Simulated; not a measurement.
**CaNi2: one candidate structure**

Aim: relax CaNi2 from this start, structure listed in a database for this formula (Fd-3m, No. 227), and see where it ends.

Method: DFT PBE, scalar-relativistic, plane waves, PAW.

## Step 1: The structure to begin with

The structure is cubic, space group Fd-3m (No. 227). Conventional cell: a = 7.125 Å, b = 7.125 Å, c = 7.125 Å, α = 90.00°, β = 90.00°, γ = 90.00°. Ca (site symmetry -43m) is surrounded by 12 Ni at 2.95 Å and 4 Ca at 3.09 Å. Around Ni (site symmetry -3m) lie 6 Ni at 2.52 Å.

Coordinates:

```cif
data_structure
_symmetry_space_group_name_H-M 'P 1'
_symmetry_Int_Tables_number 1
_cell_length_a 5.0384
_cell_length_b 5.0384
_cell_length_c 5.0384
_cell_angle_alpha 60.000
_cell_angle_beta 60.000
_cell_angle_gamma 60.000
_cell_volume 90.44
loop_
_atom_site_label
_atom_site_type_symbol
_atom_site_fract_x
_atom_site_fract_y
_atom_site_fract_z
_atom_site_occupancy
Ca1 Ca 0.00000 0.00000 0.00000 1
Ca2 Ca 0.25000 0.25000 0.25000 1
Ni1 Ni 0.62500 0.62500 0.62500 1
Ni2 Ni 0.12500 0.62500 0.62500 1
Ni3 Ni 0.62500 0.12500 0.62500 1
Ni4 Ni 0.62500 0.62500 0.12500 1
```

## Step 2: Quick check of gap, pressure and forces

File input.yaml:

```yaml
crystal:
  lattice:
    - [0.0, 3.5626648874, 3.5626648874]
    - [3.5626648874, 0.0, 3.5626648874]
    - [3.5626648874, 3.5626648874, 0.0]
  atoms:
    - { symbol: Ca, position: [0.0, 0.0, 0.0] }
    - { symbol: Ca, position: [0.25, 0.25, 0.25] }
    - { symbol: Ni, position: [0.625, 0.625, 0.625], spin: 2.0 }
    - { symbol: Ni, position: [0.125, 0.625, 0.625], spin: 2.0 }
    - { symbol: Ni, position: [0.625, 0.125, 0.625], spin: 2.0 }
    - { symbol: Ni, position: [0.625, 0.625, 0.125], spin: 2.0 }
basis:
  ecutwfc: 420
kpoints:
  mp_grid: { grid: [4, 4, 4] }
hamiltonian:
  xc: pbe
scf:
  occupations: { method: gaussian, width: 0.1 }
  lower_state_search: "off"
output:
  forces: true
  stress: true
  eigenvalues: true
  populations: true
magnetization:
  spin_polarized: true
```

Launch:

```
> dft run input.yaml --threads 1 --pin off --max-ram 2560MiB --backend cpu --events-out ev --progress --plain --runs-dir out
```

The program printed:

```text
Warning: RAYON_NUM_THREADS=1 ignored (pool sized by the plan → 1); use --threads N
Engine: dft, x86_64-unknown-linux-gnu
Pseudopotentials: kind: paw
Pseudopotential: Ca, paw, valence charge 10, recommended cutoff 420 eV (normal), Ca.paw
Pseudopotential: Ni, paw, valence charge 18, recommended cutoff 420 eV (normal), Ni.paw
Functional definition: PBE
  parameter kappa = 0.804
  parameter beta = 0.06672455060314922
  exchange = pbe_x(kappa = kappa, mu = beta*pi^2/3)
  correlation = pbe_c(beta = beta)
Crystal: 6 atoms, lattice volume = 90.439 Å³
Basis set: ecut = 420 eV, 1807 PW (Γ), exchange–correlation on 72×72×72 points (8 copies of the dense FFT grid, shifted against one another)
Bands: 60, of which v1, the nominal top of the filled ones, is band 46 counted from 1 (45 counted from 0)
Symmetry: 48 space group operations
Space group: Fd-3m (ITA 227), of the structure as read, at distance tolerance 4.5e-5 Å
Magnetic group: BNS 227.128 (UNI 1630), of the structure as read, at distance tolerance 4.5e-5 Å
k-points: 8 of 64
Non-local potential: Ca, projectors of the file, l = 0: 3, l = 1: 2, l = 2: 2
Non-local potential: Ni, projectors of the file, l = 0: 3, l = 1: 2, l = 2: 3, l = 3: 1
PAW form: soft (Blöchl's): semilocal exchange-correlation on the pseudo side does not see the compensation charge
PAW one-centre angular grid: Ca, 110 points (default); XC on 64 Gauss nodes
PAW one-centre angular grid: Ni, 590 points (default); XC on 64 Gauss nodes
Initial density: superposition of atomic densities (chi_scale 0.1, normalization cell, long waves kept (reshape's long-wave potential 0.00 eV rms))
Starting moments: Σ|m| = 8 μB on 4 of 6 sites
Initial wavefunctions: pseudopotential atomic-orbital guess
Functional: x = pbe(κ = 0.804, μ = 0.2195149727645171), c = pbe(β = 0.06672455060314922)
SCF iter   1: F=—  HF=-26993.300298 eV  |F-HF|=—  |Δ(HF+E_count)|=         —  Δρ=1.59e-1 (↑1.59e-1 ↓3.79e-2)  dr2=2.19e1  dr2_m=4.82e0  M=3.728 μB ∫|m|=5.015 μB  β_m=0.30  ethr=3.10e-3  ⟨swp⟩=8.3  Hψ=4346  notcnv=0  defer=3
preconditioner: auto → Kerker (q_TF=auto, 2.736 Å⁻¹)  [metal: Δε(μ)=0.036 eV  Ē_g=9.791 eV  σ=0.100 eV  W_gap=0.20  n_scr=26 (ndim 8)  ℏωp=29.2 eV  f_vac=0.000  D(μ)=9.08/eV (n_scr^D=112)]
spin=Collinear: Kerker preconditioning applied to the charge; magnetization (m = ρ↑ − ρ↓) channel mixes plain (no charge-response kernel on spin).
SCF iter   2: F=—  HF=-26992.634792 eV  |F-HF|=—  |Δ(HF+E_count)|=   6.66e-1  Δρ=1.94e-1 (↑7.38e-2 ↓1.94e-1)  dr2=9.09e0  dr2_m=1.44e1  M=1.470 μB ∫|m|=3.187 μB  β_m=0.30  ethr=3.10e-3  ⟨swp⟩=2.9  Hψ=1968  notcnv=0  defer=91
Mixer restart at iter 2: flushing history
spin-set hold released at iteration 2 (the charge has settled, or the pull on large starting moments outlasts its swing): the magnetisation degrees of freedom join the quasi-Newton model from the next iteration; the mixer history was flushed
SCF iter   3: F=—  HF=-26992.790280 eV  |F-HF|=—  |Δ(HF+E_count)|=   1.55e-1  Δρ=1.03e-1 (↑1.03e-1 ↓6.31e-2)  dr2=1.31e0  dr2_m=5.64e0  M=1.822 μB ∫|m|=3.646 μB  β_m=0.39  ethr=3.10e-3  ⟨swp⟩=2.6  Hψ=1973  notcnv=0  defer=98
SCF iter   4: F=—  HF=-26993.401732 eV  |F-HF|=—  |Δ(HF+E_count)|=   6.11e-1  Δρ=9.97e-2 (↑3.79e-2 ↓9.97e-2)  dr2=2.64e0  dr2_m=3.85e0  M=1.469 μB ∫|m|=2.765 μB  β_m=0.55  ethr=1.42e-3  ⟨swp⟩=2.1  Hψ=1565  notcnv=0  defer=94
SCF iter   5: F=—  HF=-26993.708753 eV  |F-HF|=—  |Δ(HF+E_count)|=   3.07e-1  Δρ=3.31e-2 (↑1.54e-2 ↓3.31e-2)  dr2=2.95e-1  dr2_m=4.84e-1  M=1.184 μB ∫|m|=2.033 μB  β_m=0.69  ethr=1.42e-3  ⟨swp⟩=2.6  Hψ=1280  notcnv=0  defer=94
SCF iter   6: F=—  HF=-26993.776936 eV  |F-HF|=—  |Δ(HF+E_count)|=   6.82e-2  Δρ=1.72e-2 (↑1.72e-2 ↓5.91e-3)  dr2=8.43e-2  dr2_m=1.02e-1  M=0.616 μB ∫|m|=1.147 μB  β_m=0.84  ethr=3.21e-4  ⟨swp⟩=2.0  Hψ=1281  notcnv=0  defer=98
SCF iter   7: F=—  HF=-26993.839657 eV  |F-HF|=—  |Δ(HF+E_count)|=   6.27e-2  Δρ=1.18e-2 (↑1.18e-2 ↓4.93e-3)  dr2=1.73e-1  dr2_m=1.36e-2  M=0.116 μB ∫|m|=0.293 μB  β_m=0.92  ethr=9.16e-5  ⟨swp⟩=2.0  Hψ=1322  notcnv=0  defer=98
SCF iter   8: F=—  HF=-26993.828932 eV  |F-HF|=—  |Δ(HF+E_count)|=   1.07e-2  Δρ=1.85e-3 (↑1.85e-3 ↓7.43e-4)  dr2=2.86e-3  dr2_m=4.11e-4  M=-0.008 μB ∫|m|=0.019 μB  β_m=0.96  ethr=9.16e-5  ⟨swp⟩=1.7  Hψ=1199  notcnv=0  defer=98
SCF iter   9: F=—  HF=-26993.828996 eV  |F-HF|=—  |Δ(HF+E_count)|=   6.34e-5  Δρ=2.98e-4 (↑1.61e-4 ↓2.98e-4)  dr2=2.95e-5  dr2_m=3.69e-5  M=0.008 μB ∫|m|=0.017 μB  β_m=0.98  ethr=3.11e-6  ⟨swp⟩=1.6  Hψ=1101  notcnv=0  defer=98
SCF iter  10: F=—  HF=-26993.829023 eV  |F-HF|=—  |Δ(HF+E_count)|=   2.76e-5  Δρ=3.32e-4 (↑3.32e-4 ↓6.09e-5)  dr2=8.74e-5  dr2_m=2.47e-5  M=0.006 μB ∫|m|=0.011 μB  β_m=0.98  ethr=3.20e-8  ⟨swp⟩=2.0  Hψ=1378  notcnv=0  defer=98
SCF iter  11: F=—  HF=-26993.829024 eV  |F-HF|=—  |Δ(HF+E_count)|=   6.98e-7  Δρ=1.76e-4 (↑1.76e-4 ↓2.98e-5)  dr2=2.13e-5  dr2_m=7.13e-6  M=0.003 μB ∫|m|=0.005 μB  β_m=0.99  ethr=3.20e-8  ⟨swp⟩=1.5  Hψ=998  notcnv=0  defer=98
SCF iter  12: F=—  HF=-26993.829024 eV  |F-HF|=—  |Δ(HF+E_count)|=   1.26e-7  Δρ=2.15e-5 (↑2.15e-5 ↓1.45e-5)  dr2=2.58e-7  dr2_m=2.48e-7  M=0.001 μB ∫|m|=0.001 μB  β_m=0.97  ethr=2.32e-8  ⟨swp⟩=1.5  Hψ=1005  notcnv=0  defer=98
iter 13 did not close the SCF: its close was put off for a magnetic moment that had not settled (scf_convergence_deferred on its scf_iter line)
SCF iter  13: F=-26993.829024 eV  HF=-26993.829024 eV  |F-HF|=3.67e-8  |Δ(HF+E_count)|=   1.01e-8  Δρ=8.73e-6 (↑2.42e-6 ↓8.73e-6)  dr2=4.07e-8  dr2_m=2.16e-8  M=-0.000 μB ∫|m|=0.000 μB  β_m=0.97  ethr=1.09e-10  ⟨swp⟩=9.8  Hψ=4494  notcnv=0
iter 14 did not close the SCF: its close was put off for a magnetic moment that had not settled (scf_convergence_deferred on its scf_iter line)
SCF iter  14: F=-26993.829024 eV  HF=-26993.829024 eV  |F-HF|=1.03e-9  |Δ(HF+E_count)|=  7.75e-10  Δρ=4.58e-6 (↑4.58e-6 ↓3.44e-6)  dr2=1.71e-9  dr2_m=1.28e-8  M=0.000 μB ∫|m|=0.000 μB  β_m=0.98  ethr=4.42e-11  ⟨swp⟩=2.0  Hψ=2611  notcnv=0
iter 15 did not close the SCF: its close was put off for a magnetic moment that had not settled (scf_convergence_deferred on its scf_iter line)
SCF iter  15: F=-26993.829024 eV  HF=-26993.829024 eV  |F-HF|=7.28e-11  |Δ(HF+E_count)|=   3.16e-9  Δρ=9.02e-7 (↑5.40e-7 ↓9.02e-7)  dr2=1.56e-10  dr2_m=4.15e-10  M=0.000 μB ∫|m|=0.000 μB  β_m=0.99  ethr=1.86e-12  ⟨swp⟩=1.5  Hψ=2259  notcnv=0
SCF iter  16: F=-26993.829024 eV  HF=-26993.829024 eV  |F-HF|=3.64e-12  |Δ(HF+E_count)|=  9.82e-11  Δρ=1.14e-7 (↑6.16e-8 ↓1.14e-7)  dr2=3.17e-12  dr2_m=6.04e-12  M=0.000 μB ∫|m|=0.000 μB  ethr=1.00e-12  ⟨swp⟩=1.0  Hψ=1963  notcnv=0
WARN: the starting moments were not kept: the SCF closed with an absolute magnetisation of 4.8e-6 μB, where they sum to 8 μB in size (4 sites). That is at most 0.1 of that sum. Measured as dr2_m measures the in/out step, that magnetisation stands 1.1e-11 eV from none, at or under the dr2_threshold of 1.0e-7 eV: it is no larger than a step whose dr2_m would equal this threshold. The system may hold no moment; this SCF shows only that its start led to no more than that. To try another start: raise the starting moments (crystal.atoms[].spin, magnetization.per_species, magnetization.initial_magnetization, or on a non-collinear deck that types none of these the spinor_matrix: blocks that start its atoms; where the total moment is fixed, keep their sum and leave initial_magnetization as it is; typed ones take the place of any that the run laid by itself, positive ones on a crystal's lanthanoids without a Hubbard term where scf.initial_density.shell_occupations: [] is typed) or, if the notice of its spin-set hold's release reads "site moments contracting" or "site moments show no strong build", lengthen the hold (scf.mixing.spin_hold: { on: { confirm: 4 } }). Each may lead to a state that holds a moment. A second SCF, from the converged charge density, with the starting moments and any scf.initial_density.shell_occupations laid on it anew, would have followed, and was not run: the deck does not ask for one (magnetization.retry_lost_moments is false, the default). To let it run, set magnetization.retry_lost_moments: true and run the deck again, where that key's refused combinations let it; where memory then withholds it, that run's warning says so.
SCF 1 converged in 16 iterations: F = -26993.829024 eV  dr2 = 3.17e-12
SCF converged after 16 iterations
Magnetization: 0.0000 μB (46.0000 up, 46.0000 down)
Absolute magnetization: 0.0000 μB (∫|ρ↑−ρ↓|, with the PAW one-centre terms)
Spin contamination: 0.0000 ħ² per cell (⟨S²⟩ above its minimum at these occupations)
Per-site moments (μB) at R_I (Å): [(-1.3844361955294863e-7, 1.2185273394194556), (-1.384436192583849e-7, 1.2185273394194553), (9.035586860282416e-7, 1.0391636066524959), (9.035586859324803e-7, 1.0391636066524959), (9.035586858645893e-7, 1.0391636066524959), (9.035586859783098e-7, 1.0391636066524959)]
Free energy (F): -26993.829024 eV
Harris-Foulkes:  -26993.829024 eV  (|F-HF|=3.64e-12)
Internal energy: -26993.811099 eV  (E = F + TS)
E sigma→0 (E₀):  -26993.820061 eV
Entropy (-TS):   -0.017925 eV (-2.988 meV/atom)
Fermi energy:    13.589162 eV
--- Per-component energies (eV) ---
  E_band       = -1586.622219
  E_kinetic    = 1698.684726
  E_local      = -18469.126701  (includes V_loc(G=0)·N_el)
  E_nonlocal   = 2675.799451
  E_hartree    = 7768.286833
  E_xc         = -615.644460
  E_vxc        = -782.309463  (∫ρ·V_xc dr)
  E_paw        = -8243.902443  (= ΣΔE_a)
  E_vpaw       = -2246.245480  (= ΣTr[D̂ρ^β])
  E_aug_tail   = 0.001839  (compensation charges beyond the density's cutoff)
  E_ewald      = -11807.910343
  E_smearing   = -0.017925  (= −TS)
  E_closure    = 0.000000  (closes the sum)
  Σ components = -26993.829024   (vs F -26993.829024, Δ=0.00e0)
--- Forces (eV/Å), atoms counted from 1 ---
  atom   1  Ca    -0.00000000     0.00000000    -0.00000000
  atom   2  Ca     0.00000000    -0.00000000    -0.00000000
  atom   3  Ni     0.00000000    -0.00000000    -0.00000000
  atom   4  Ni     0.00000000    -0.00000000     0.00000000
  atom   5  Ni     0.00000000    -0.00000000    -0.00000000
  atom   6  Ni     0.00000000    -0.00000000     0.00000000
  max |Σ_I F_I| component: 2.08e-17 eV/Å
--- Stress (GPa, compression-positive) ---
        2.751926      -0.000000       0.000000
        0.000000       2.751926      -0.000000
        0.000000       0.000000       2.751926
  P = ⅓ Tr σ = 2.7519 GPa (27.519 kbar)
--- Band table (eV; the first three rows and the last of 16) ---
  k-point 0 ↑: bands = ["-89.2037", "-89.1846", "-89.1846", "-89.1846", "-49.7857", "-49.6632", "-49.6632", "-49.6632", "-49.5664", "-49.5664", "-49.5423", "-49.5423", "-49.5423", "-49.5110", "-49.5110", "-49.5110", "-26.6540", "-26.4821", "-7.8675", "-7.8675", "-7.8675", "-7.5232", "-7.5232", "-7.5232", "6.6182", "10.1609", "10.4961", "10.4961", "10.4961", "11.3406", "11.3406", "11.3406", "11.3452", "11.3452", "12.7938", "12.7938", "12.7938", "12.8404", "12.8404", "12.8404", "12.8843", "12.8843", "13.7381", "13.7381", "13.7381", "14.0961", "14.0961", "14.2104", "14.2104", "14.2104", "14.4574", "16.3565", "16.3565", "16.3565", "19.8087", "19.8087", "21.2418", "21.2418", "21.2418", "21.2874"]
  k-point 1 ↑: bands = ["-89.2017", "-89.1866", "-89.1846", "-89.1846", "-49.7714", "-49.6698", "-49.6597", "-49.6597", "-49.5630", "-49.5630", "-49.5503", "-49.5426", "-49.5426", "-49.5176", "-49.5176", "-49.5110", "-26.6358", "-26.5002", "-7.8909", "-7.8909", "-7.8766", "-7.5260", "-7.4993", "-7.4993", "7.2232", "10.2372", "10.5932", "10.5970", "10.5970", "11.1234", "11.4044", "11.4044", "11.5031", "11.5031", "12.3293", "12.4686", "12.4686", "12.5216", "12.5216", "12.6389", "12.8238", "12.8496", "12.8496", "13.0935", "13.0935", "13.7381", "14.3767", "14.7600", "14.7600", "14.9571", "14.9571", "16.3015", "16.3015", "17.3745", "19.5670", "19.5670", "20.1624", "21.0348", "21.0348", "21.6118"]
  k-point 2 ↑: bands = ["-89.1989", "-89.1894", "-89.1846", "-89.1846", "-49.7531", "-49.6804", "-49.6563", "-49.6563", "-49.5583", "-49.5576", "-49.5576", "-49.5435", "-49.5435", "-49.5256", "-49.5256", "-49.5110", "-26.6106", "-26.5253", "-7.9115", "-7.9115", "-7.8947", "-7.5186", "-7.4781", "-7.4781", "8.3312", "9.5845", "10.7249", "10.7249", "10.7589", "11.0290", "11.5897", "11.5897", "11.7014", "11.7373", "11.8637", "11.8637", "11.8822", "11.8822", "12.1017", "12.1017", "12.8074", "12.8134", "12.8134", "12.9704", "12.9704", "13.7380", "14.7347", "15.2779", "15.2779", "15.3931", "15.3931", "16.2337", "16.2337", "17.0104", "19.2283", "19.2283", "19.7875", "20.2280", "20.2280", "22.1917"]
  k-point 7 ↓: bands = ["-89.1941", "-89.1941", "-89.1846", "-89.1846", "-49.7182", "-49.7182", "-49.6495", "-49.6495", "-49.5615", "-49.5615", "-49.5486", "-49.5486", "-49.5334", "-49.5334", "-49.5233", "-49.5233", "-26.5679", "-26.5679", "-7.9673", "-7.9673", "-7.7010", "-7.7010", "-7.4308", "-7.4308", "9.3040", "9.3040", "10.8112", "10.8112", "11.2827", "11.2827", "11.3299", "11.3299", "11.4514", "11.4514", "11.7883", "11.7883", "11.9898", "11.9898", "12.1876", "12.1876", "12.5896", "12.5896", "12.6118", "12.6118", "13.1008", "13.1008", "13.7939", "13.7939", "16.1193", "16.1193", "16.3972", "16.3972", "17.4551", "17.4551", "18.7066", "18.7066", "18.9008", "18.9008", "21.1735", "21.1735"]
--- Löwdin populations: 6 sites ---
  site symbol       q [e]    m [muB]
     0     Ca      8.7421     0.0000
     1     Ca      8.7421     0.0000
     2     Ni     18.1734     0.0000
     3     Ni     18.1734     0.0000
     4     Ni     18.1734     0.0000
     5     Ni     18.1734     0.0000
  spilling = 0.019807 (of n_electrons = 92.000000)
```

It took 12 s on 1 thread of Intel Xeon Platinum 8488C (Sapphire Rapids), shared host; peak memory 0.44 GiB.

Site by site:

```
atom  Löwdin electrons
 Ca1              8.74
 Ca2              8.74
 Ni3             18.17
 Ni4             18.17
 Ni5             18.17
 Ni6             18.17
```

The Löwdin counts miss 1.82 of the 92 electrons, which the atomic orbitals do not span, so they are no charges.

Read-out: pressure 2.8 GPa, largest force 0.00 eV/Å, gap on this mesh none (metal). By this gap the next run takes a mesh of 10×10×10.

(Continued in part 2 of 2.)
